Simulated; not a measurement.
# GeNH2 (doublet): one geometry, many settings

What do other methods and options give for GeNH2 (doublet) at this geometry, and how long do they take?

The runs use an electronic-structure code, Gaussian basis; the settings change from run to run.

20 further runs of the same task are left out: 7 that didn't finish, 13 set aside as unsound or not needed.

## 1. What is computed

The geometry is a PBE0/def2-TZVP stationary point (not a proven minimum). No spin-orbit coupling is included. The filled d shell of Ge may be among the frozen orbitals whatever the setting's name suggests; the logs give the count.

4 atoms, charge 0, spin multiplicity 2.

Atoms are counted from 1 here; the program's logs count them from 0.

Bond lengths: Ge1–N2 1.732 Å, Ge1–H3 1.532 Å, Ge1–H4 1.532 Å. Angles: N2–Ge1–H3 122.5°, N2–Ge1–H4 122.5°, H3–Ge1–H4 115.0°.

## 2. HF/cc-pVDZ

The input, in.yaml:

```yaml
crystal:
  periodic: [false, false, false]
  atoms:
    - {symbol: Ge, position_ang: [0.000000, 0.000000, 0.254906]}
    - {symbol: N, position_ang: [0.000000, 0.000000, -1.477093]}
    - {symbol: H, position_ang: [0.000000, 1.292510, 1.077857]}
    - {symbol: H, position_ang: [0.000000, -1.292509, 1.077857]}
basis:
  gaussian: {orbitals: cc-pVDZ}
magnetization: {spin_polarized: false, initial_magnetization: 1}
hamiltonian: {xc: hf}
output: {orbitals: {seedname: orbitals}}
```

On the command line:

```sh
dft run in.yaml --threads 1 --pin off --events-out ev --progress --plain --max-ram 2393MiB
```

Standard output:

```text
Functional definition: HF
  name "HF"
  cite "Fock, Z. Phys. 61, 126 (1930) doi:10.1007/BF01340294"
  parent pbe
  exchange = exact_x
  correlation = 0
549 factors; integrals over basis functions are off by at most 1.1e-3 eV
mean field evaluation 1: about -57978.9867 eV, gradient 3.0e1 eV
mean field evaluation 2: about -57978.9893 eV, gradient 3.0e1 eV
mean field evaluation 4: about -57982.5814 eV, gradient 3.0e0 eV
mean field evaluation 8: about -57982.6685 eV, gradient 2.3e-1 eV
mean field evaluation 16: about -57982.2062 eV, gradient 3.1e0 eV
mean field evaluation 32: about -57981.0845 eV, gradient 1.1e1 eV
mean field -57982.66952734 eV, -2130.8238030648 hartree, gradient 1.7e-5 eV, S^2 0.750000; 0 other end points of the search recorded, 0 dependent functions left out
reference -57982.66952734 eV, -2130.8238030648 hartree; 21, 20 occupied and 30, 31 virtual orbitals, 549 factors
Total energy: -57982.66952734 eV, -2130.8238030648 hartree
```

Run time: 0.72 s. Hardware: 1 thread of Arm Neoverse V2, shared host.

## 3. BCCD/cc-pVDZ

in.yaml, as its differences from that of step 2:

```diff
@@ -10,3 +10,3 @@
 magnetization: {spin_polarized: false, initial_magnetization: 1}
-hamiltonian: {xc: hf}
-output: {orbitals: {seedname: orbitals}}
+hamiltonian: {xc: {name: r2SCAN}}
+correlation: {method: bccd, electrons: outside_noble_gas}
```

Same command.

Standard output, cut to the lines that bear on the results:

```text
Functional definition: r2SCAN
  name "r2SCAN"
  cite "Furness, Kaplan, Ning, Perdew & Sun, J. Phys. Chem. Lett. 11, 8208 (2020) doi:10.1021/acs.jpclett.0c02405"
  cite "Furness, Kaplan, Ning, Perdew & Sun, J. Phys. Chem. Lett. 11, 9248 (2020) doi:10.1021/acs.jpclett.0c03077"
  parent r2scan
[...]
549 factors; integrals over basis functions are off by at most 1.1e-3 eV
[...]
mean field -58035.15837909 eV, -2132.7527327884 hartree, gradient 6.3e-6 eV, S^2 0.750000; 2 other end points of the search recorded, 0 dependent functions left out
unrestricted determinant -57983.35874376 eV, -2130.8491313009 hartree, S^2 1.3791
15 core orbitals not correlated: weight in the atoms' cores, before any rotation towards them, 0.996 or more for the frozen orbitals, at most 0.003 for the correlated occupied ones
reference -57981.93427191 eV, -2130.7967829260 hartree; 6, 5 occupied and 30, 31 virtual orbitals, 549 factors
second order -7.06892230 eV of doubles, -0.46382668 eV of singles
cycle   1  -7.29404190 eV  change    2.3e-1 eV  update   1.3e-1
[...]
cycle  16  -7.79119711 eV  change   -4.1e-6 eV  update   4.5e-6
WARN: the results are in doubt because among natural orbitals full CI differs from the method by -0.083 eV
Total energy: -57989.72546902 eV, -2131.0831041387 hartree
In doubt: among natural orbitals full CI differs from the method by -0.083 eV
```

It took 6 s on 1 thread of Arm Neoverse V2, shared host.

From the report: correlation -7.7912 eV; largest double amplitude 0.16. The program marks this result as in doubt; its last lines say why.

## 4. CCSD on ROHF/6-31G

in.yaml, as its differences from that of step 3:

```diff
@@ -8,5 +8,4 @@
 basis:
-  gaussian: {orbitals: cc-pVDZ}
+  gaussian: {orbitals: 6-31G}
 magnetization: {spin_polarized: false, initial_magnetization: 1}
-hamiltonian: {xc: {name: r2SCAN}}
-correlation: {method: bccd, electrons: outside_noble_gas}
+correlation: {method: ccsd, electrons: outside_noble_gas}
```

Launched as before.

Standard output, cut to the lines that bear on the results:

```text
Functional definition: HF
  name "HF"
  cite "Fock, Z. Phys. 61, 126 (1930) doi:10.1007/BF01340294"
  parent pbe
[...]
449 factors; integrals over basis functions are off by at most 5.1e-4 eV
[...]
mean field -57973.31462417 eV, -2130.4800167144 hartree, gradient 9.7e-7 eV, S^2 0.750000; 8 other end points of the search recorded, 0 dependent functions left out
[...]
determinant -57973.31462417 eV, -2130.4800167144 hartree, with singles and doubles -57978.30011706 eV, -2130.6632301988 hartree
determinant -57971.97935303 eV, -2130.4309464051 hartree, with singles and doubles -57976.49341874 eV, -2130.5968352601 hartree
determinant -57971.03389236 eV, -2130.3962013662 hartree, with singles and doubles -57976.19288754 eV, -2130.5857909421 hartree
determinant -57970.13441461 eV, -2130.3631461685 hartree, with singles and doubles -57974.32424347 eV, -2130.5171195391 hartree
determinant -57973.15832946 eV, -2130.4742729897 hartree, with singles and doubles -57978.29938509 eV, -2130.6632032992 hartree
determinant -57973.15832946 eV, -2130.4742729897 hartree, with singles and doubles -57978.31087665 eV, -2130.6636256063 hartree
determinant -57973.31462417 eV, -2130.4800167144 hartree, with singles and doubles -57978.31477764 eV, -2130.6637689652 hartree
unrestricted determinant -57974.09999110 eV, -2130.5088784166 hartree, S^2 1.4192
15 core orbitals not correlated: weight in the atoms' cores, before any rotation towards them, 0.994 or more for the frozen orbitals, at most 0.006 for the correlated occupied ones
reference -57973.31462417 eV, -2130.4800167144 hartree; 6, 5 occupied and 21, 22 virtual orbitals, 449 factors
second order -4.37116789 eV of doubles, -0.02252734 eV of singles
cycle   1  -5.00015225 eV  change    1.2e-6 eV  update   1.6e-6
Total energy: -57978.31477642 eV, -2130.6637689203 hartree
```

It took 4.1 s on 1 thread of Arm Neoverse V2, shared host.

From the report: correlation -5.0002 eV; T1 0.038; largest double amplitude 0.19.

## 5. HF/STO-3G

in.yaml, as its differences from that of step 4:

```diff
@@ -8,4 +8,7 @@
 basis:
-  gaussian: {orbitals: 6-31G}
-magnetization: {spin_polarized: false, initial_magnetization: 1}
-correlation: {method: ccsd, electrons: outside_noble_gas}
+  gaussian: {orbitals: STO-3G, fitting: {mean_field: def2-universal-jkfit}}
+magnetization: {spin_polarized: true, initial_magnetization: 1}
+hamiltonian: {xc: hf}
+accuracy: high
+scf: {lower_state_search: full}
+output: {forces: true, orbitals: {seedname: orbitals}}
```

Launched as before.

Standard output, cut to the lines that bear on the results:

```text
Functional definition: HF
  name "HF"
  cite "Fock, Z. Phys. 61, 126 (1930) doi:10.1007/BF01340294"
  parent pbe
[...]
379 factors; integrals over basis functions are off by at most 1.6e-2 eV
[...]
mean field -57323.17558044 eV, -2106.5878475373 hartree, gradient 2.3e-8 eV, S^2 1.496271; 10 other end points of the search recorded, 0 dependent functions left out
[...]
reference -57323.17558044 eV, -2106.5878475373 hartree; 21, 20 occupied and 4, 5 virtual orbitals, 379 factors
Total energy: -57323.17558044 eV, -2106.5878475373 hartree
Atom 0 at     0.000000     0.000000     0.254906 Å, force    -0.000000    -0.000000     3.489587 eV/Å
Atom 1 at     0.000000     0.000000    -1.477093 Å, force    -0.000000     0.000000    -0.989648 eV/Å
Atom 2 at     0.000000     1.292510     1.077857 Å, force     0.000000    -1.787329    -1.249969 eV/Å
Atom 3 at     0.000000    -1.292509     1.077857 Å, force     0.000000     1.787329    -1.249969 eV/Å
Dipole moment:     0.000000     0.000000     0.345021 e Å
```

Run time: 0.99 s. Hardware: 1 thread of Arm Neoverse V2, shared host.

From the report: ⟨S²⟩ of the determinant 1.496 (pure doublet: 0.75). The determinant is far from a pure spin state, so its energy mixes those of several spin states (harmless only where they are near-degenerate, as at dissociation).

## 6. MRCISD+Q(relaxed)(3,2)/STO-3G

The input, in.yaml:

```yaml
crystal:
  periodic: [false, false, false]
  atoms:
    - {symbol: Ge, position_ang: [0.000000, 0.000000, 0.254906]}
    - {symbol: N, position_ang: [0.000000, 0.000000, -1.477093]}
    - {symbol: H, position_ang: [0.000000, 1.292510, 1.077857]}
    - {symbol: H, position_ang: [0.000000, -1.292509, 1.077857]}
basis:
  gaussian: {orbitals: STO-3G}
magnetization: {spin_polarized: false, initial_magnetization: 1}
correlation: {method: fic_mrcisd_q_relaxed, electrons: outside_noble_gas, active_space: {window: {electrons: 3, orbitals: 2}}}
```

The command is unchanged.

Standard output, cut to the lines that bear on the results:

```text
Functional definition: HF
  name "HF"
  cite "Fock, Z. Phys. 61, 126 (1930) doi:10.1007/BF01340294"
  parent pbe
[...]
273 factors; integrals over basis functions are off by at most 4.6e-5 eV
[...]
mean field -57321.82112282 eV, -2106.5380721378 hartree, gradient 9.2e-7 eV, S^2 0.750000; 2 other end points of the search recorded, 0 dependent functions left out
reference -57321.82112282 eV, -2106.5380721378 hartree; 21, 20 occupied and 4, 5 virtual orbitals, 273 factors
state -57321.82112282 eV, -2106.5380721378 hartree
contracted CI cycle   1: correlation 0.00000000 eV, 0.0000000000 hartree, residual 1.07e1 eV
contracted CI cycle   2: correlation -3.08636639 eV, -0.1134218728 hartree, residual 2.97e0 eV
contracted CI cycle   3: correlation -3.41198312 eV, -0.1253880669 hartree, residual 1.58e0 eV
contracted CI cycle   4: correlation -3.51126369 eV, -0.1290365607 hartree, residual 7.70e-1 eV
contracted CI cycle   5: correlation -3.53094093 eV, -0.1297596857 hartree, residual 3.14e-1 eV
contracted CI cycle   6: correlation -3.53406299 eV, -0.1298744193 hartree, residual 9.77e-2 eV
contracted CI cycle   7: correlation -3.53436606 eV, -0.1298855572 hartree, residual 4.35e-2 eV
contracted CI cycle   8: correlation -3.53441676 eV, -0.1298874202 hartree, residual 1.22e-2 eV
contracted CI cycle   9: correlation -3.53442059 eV, -0.1298875610 hartree, residual 3.66e-3 eV
contracted CI cycle  10: correlation -3.53442105 eV, -0.1298875780 hartree, residual 1.26e-3 eV
contracted CI cycle  11: correlation -3.53442110 eV, -0.1298875798 hartree, residual 3.92e-4 eV
contracted CI cycle  12: correlation -3.53442111 eV, -0.1298875800 hartree, residual 1.44e-4 eV
state -57321.82112282 eV, -2106.5380721378 hartree; corrected -57325.93541983 eV, -2106.6892697643 hartree
WARN: 1 active orbitals are nearly empty or full. The corrections depend on them more than the energy does, and are more stable in an active space without them
Total energy: -57325.93541983 eV, -2106.6892697643 hartree
```

Wall time 0.54 s (1 thread of Arm Neoverse V2, shared host).

From the report: 1 determinant; active occupations 2.00, 1.00. The report marks this result as in doubt.

## 7. MP2 on ROHF/def2-SVP

in.yaml, as its differences from that of step 6:

```diff
@@ -8,4 +8,5 @@
 basis:
-  gaussian: {orbitals: STO-3G}
+  gaussian: {orbitals: def2-SVP}
 magnetization: {spin_polarized: false, initial_magnetization: 1}
-correlation: {method: fic_mrcisd_q_relaxed, electrons: outside_noble_gas, active_space: {window: {electrons: 3, orbitals: 2}}}
+correlation: {method: mp2, electrons: outside_noble_gas}
+output: {forces: true}
```

Launched as before.

Standard output, cut to the lines that bear on the results:

```text
Functional definition: HF
  name "HF"
  cite "Fock, Z. Phys. 61, 126 (1930) doi:10.1007/BF01340294"
  parent pbe
[...]
560 factors; integrals over basis functions are off by at most 1.2e-3 eV
[...]
mean field -57974.99253916 eV, -2130.5416789526 hartree, gradient 2.7e-6 eV, S^2 0.750000; 6 other end points of the search recorded, 0 dependent functions left out
unrestricted determinant -57975.68365069 eV, -2130.5670768329 hartree, S^2 1.3803
15 core orbitals not correlated: weight in the atoms' cores, before any rotation towards them, 0.998 or more for the frozen orbitals, at most 0.003 for the correlated occupied ones
reference -57974.99253916 eV, -2130.5416789526 hartree; 6, 5 occupied and 35, 36 virtual orbitals, 560 factors
second order -6.43071261 eV of doubles, -0.07081618 eV of singles
[...]
Total energy: -57981.49406795 eV, -2130.7806057290 hartree
Atom 0 at     0.000000     0.000000     0.254906 Å, force    -0.000000    -0.000000     0.693203 eV/Å
Atom 1 at     0.000000     0.000000    -1.477093 Å, force     0.000000    -0.000000    -0.639340 eV/Å
Atom 2 at     0.000000     1.292510     1.077857 Å, force     0.000000    -0.029671    -0.026931 eV/Å
Atom 3 at     0.000000    -1.292509     1.077857 Å, force    -0.000000     0.029671    -0.026932 eV/Å
Dipole moment:    -0.000000     0.000000     0.607119 e Å
```

Wall time 2.3 s (1 thread of Arm Neoverse V2, shared host).

## 8. CASSCF(1,3)/6-31G

in.yaml, as its differences from that of step 7:

```diff
@@ -8,5 +8,5 @@
 basis:
-  gaussian: {orbitals: def2-SVP}
+  gaussian: {orbitals: 6-31G, point_charges: [{charge: -0.50, position_ang: [4.415, 0.080, -0.237]}]}
 magnetization: {spin_polarized: false, initial_magnetization: 1}
-correlation: {method: mp2, electrons: outside_noble_gas}
+correlation: {active_space: {window: {electrons: 1, orbitals: 3}}}
 output: {forces: true}
```

Same command.

Standard output, cut to the lines that bear on the results:

```text
Functional definition: HF
  name "HF"
  cite "Fock, Z. Phys. 61, 126 (1930) doi:10.1007/BF01340294"
  parent pbe
[...]
449 factors; integrals over basis functions are off by at most 5.1e-4 eV
[...]
mean field -57973.37860268 eV, -2130.4823678811 hartree, gradient 9.9e-6 eV, S^2 0.750000; 4 other end points of the search recorded, 0 dependent functions left out
reference -57973.37860268 eV, -2130.4823678811 hartree; 21, 20 occupied and 21, 22 virtual orbitals, 449 factors
state -57973.37860268 eV, -2130.4823678811 hartree
[...]
Total energy: -57973.37860268 eV, -2130.4823678811 hartree
Atom 0 at     0.000000     0.000000     0.254906 Å, force     0.248819     0.009750     0.367762 eV/Å
Atom 1 at     0.000000     0.000000    -1.477093 Å, force    -0.180803    -0.004876    -0.326872 eV/Å
Atom 2 at     0.000000     1.292510     1.077857 Å, force    -0.010904    -0.102025    -0.056539 eV/Å
Atom 3 at     0.000000    -1.292509     1.077857 Å, force    -0.010646     0.098068    -0.056440 eV/Å
Dipole moment:     0.075125     0.001306     0.864085 e Å
```

Run time: 1.6 s. Hardware: 1 thread of Arm Neoverse V2, shared host.

From the report: 3 determinants; active occupations 1.00, 0.00, 0.00. With so small a space the active step adds no correlation: the energy is the mean field's.

## 9. CCSD/cc-pVDZ

The input, in.yaml:

```yaml
crystal:
  periodic: [false, false, false]
  atoms:
    - {symbol: Ge, position_ang: [0.000000, 0.000000, 0.254906]}
    - {symbol: N, position_ang: [0.000000, 0.000000, -1.477093]}
    - {symbol: H, position_ang: [0.000000, 1.292510, 1.077857]}
    - {symbol: H, position_ang: [0.000000, -1.292509, 1.077857]}
basis:
  gaussian: {orbitals: cc-pVDZ}
magnetization: {spin_polarized: true, initial_magnetization: 1}
hamiltonian: {xc: {name: r2SCAN}, pseudopotentials: {relativity: scalar}}
correlation: {method: ccsd, electrons: outside_noble_gas, diis_vectors: 2}
scf: {omitted_lower_state_checks: [cluster_reference]}
```

The command is unchanged.

Standard output, cut to the lines that bear on the results:

```text
Functional definition: r2SCAN
  name "r2SCAN"
  cite "Furness, Kaplan, Ning, Perdew & Sun, J. Phys. Chem. Lett. 11, 8208 (2020) doi:10.1021/acs.jpclett.0c02405"
  cite "Furness, Kaplan, Ning, Perdew & Sun, J. Phys. Chem. Lett. 11, 9248 (2020) doi:10.1021/acs.jpclett.0c03077"
  parent r2scan
[...]
549 factors; integrals over basis functions are off by at most 1.1e-3 eV
[...]
mean field -58501.72613402 eV, -2149.8987815311 hartree, gradient 3.3e-6 eV, S^2 0.833270; 2 other end points of the search recorded, 0 dependent functions left out
15 core orbitals not correlated: weight in the atoms' cores, before any rotation towards them, 0.995 or more for the frozen orbitals, at most 0.004 for the correlated occupied ones
reference -58448.70203564 eV, -2147.9501818568 hartree; 6, 5 occupied and 30, 31 virtual orbitals, 549 factors
second order -6.83325148 eV of doubles, -0.40401220 eV of singles
cycle   1  -7.03029589 eV  change    2.0e-1 eV  update   1.1e-1
[...]
cycle  23  -7.50083238 eV  change   -2.0e-6 eV  update   4.3e-6
WARN: the results are in doubt because among natural orbitals full CI differs from the method by -0.086 eV
Total energy: -58456.20286803 eV, -2148.2258323626 hartree
Relativity: scalar
In doubt: among natural orbitals full CI differs from the method by -0.086 eV
Checks for a lower state left out: cluster_reference
```

Run time: 6 s. Hardware: 1 thread of Arm Neoverse V2, shared host.

From the report: ⟨S²⟩ of the determinant 0.833 (pure doublet: 0.75); correlation -7.5008 eV; T1 0.020; largest double amplitude 0.15. The orbitals are Kohn-Sham ones, so correlation energy and T1 don't compare with those on Hartree-Fock orbitals. Mind the lines of doubt at the end of the log.

## 10. BCCD(T)/cc-pVDZ

The input, in.yaml:

```yaml
crystal:
  periodic: [false, false, false]
  atoms:
    - {symbol: Ge, position_ang: [0.000000, 0.000000, 0.254906]}
    - {symbol: N, position_ang: [0.000000, 0.000000, -1.477093]}
    - {symbol: H, position_ang: [0.000000, 1.292510, 1.077857]}
    - {symbol: H, position_ang: [0.000000, -1.292509, 1.077857]}
basis:
  gaussian: {orbitals: cc-pVDZ}
magnetization: {spin_polarized: false, initial_magnetization: 1}
hamiltonian: {xc: {name: B3LYP}}
correlation: {method: bccd_t, electrons: outside_noble_gas}
```

The command is unchanged.

Standard output, cut to the lines that bear on the results:

```text
Functional definition: B3LYP
  name "B3LYP"
  cite "Stephens, Devlin, Chabalowski & Frisch, J. Phys. Chem. 98, 11623 (1994) doi:10.1021/j100096a001"
  cite "Becke, Phys. Rev. A 38, 3098 (1988) doi:10.1103/PhysRevA.38.3098"
  cite "Lee, Yang & Parr, Phys. Rev. B 37, 785 (1988) doi:10.1103/PhysRevB.37.785"
  cite "Vosko, Wilk & Nusair, Can. J. Phys. 58, 1200 (1980) doi:10.1139/p80-159"
[...]
549 factors; integrals over basis functions are off by at most 1.1e-3 eV
[...]
mean field -58037.54487051 eV, -2132.8404347305 hartree, gradient 2.1e-6 eV, S^2 0.750000; 3 other end points of the search recorded, 0 dependent functions left out
[...]
unrestricted determinant -57983.35874376 eV, -2130.8491313009 hartree, S^2 1.3791
15 core orbitals not correlated: weight in the atoms' cores, before any rotation towards them, 0.997 or more for the frozen orbitals, at most 0.003 for the correlated occupied ones
reference -57982.03680046 eV, -2130.8005507808 hartree; 6, 5 occupied and 30, 31 virtual orbitals, 549 factors
second order -7.03390103 eV of doubles, -0.41938450 eV of singles
cycle   1  -7.24942344 eV  change    2.0e-1 eV  update   1.2e-1
[...]
cycle  17  -7.73399258 eV  change   -1.7e-6 eV  update   2.3e-6
perturbative correction -0.31649162 eV, -0.0116308527 hartree
Total energy: -57990.08728466 eV, -2131.0964006184 hartree
```

Run time: 4.4 s. Hardware: 1 thread of Arm Neoverse V2, shared host.

From the report: correlation -8.0505 eV; largest double amplitude 0.16.

## 11. All runs side by side

Where basis and cores are those of an earlier RCCSDT(Q)/cc-pVDZ run (-57990.3455 eV), and the state is the same kind, the miss against it is given. † marks a result that the program doubts.

```tsv
level	correlated	functions	energy (eV)	from RCCSDT(Q) (meV)	time
HF/cc-pVDZ		51	-57982.6695	7676.0	0.72 s
BCCD/cc-pVDZ (on r2SCAN orbitals) †	outside noble gas	51	-57989.7255	620.0	6 s
CCSD on ROHF/6-31G	outside noble gas	42	-57978.3148		4.1 s
HF/STO-3G		25	-57323.1756		0.99 s
MRCISD+Q(relaxed)(3,2)/STO-3G †	outside noble gas	25	-57325.9354		0.54 s
MP2 on ROHF/def2-SVP	outside noble gas	56	-57981.4941		2.3 s
CASSCF(1,3)/6-31G (beside a point charge)		42	-57973.3786		1.6 s
CCSD/cc-pVDZ (on r2SCAN orbitals, relativity set) †	outside noble gas	51	-58456.2029		6 s
BCCD(T)/cc-pVDZ (on B3LYP orbitals)	outside noble gas	51	-57990.0873	258.2	4.4 s
```

## 12. Summary of results

| quantity | value |
| --- | --- |
| runs | 9 |
| quickest | MRCISD+Q(relaxed)(3,2)/STO-3G †, 0.54 s |
| slowest | BCCD/cc-pVDZ (on r2SCAN orbitals) †, 6 s |

Total energies in different bases, with other cores or another treatment of relativity can't be set against each other. BCCD/cc-pVDZ (on r2SCAN orbitals) † took 11 times as long as MRCISD+Q(relaxed)(3,2)/STO-3G †; the jobs differ in more than the method. Among the correlated runs with a miss given, it spans +258 to +620 meV. Hartree-Fock, CASSCF and CASCI lack dynamic correlation by design. Cores frozen from Kohn-Sham orbitals shift the total energy.
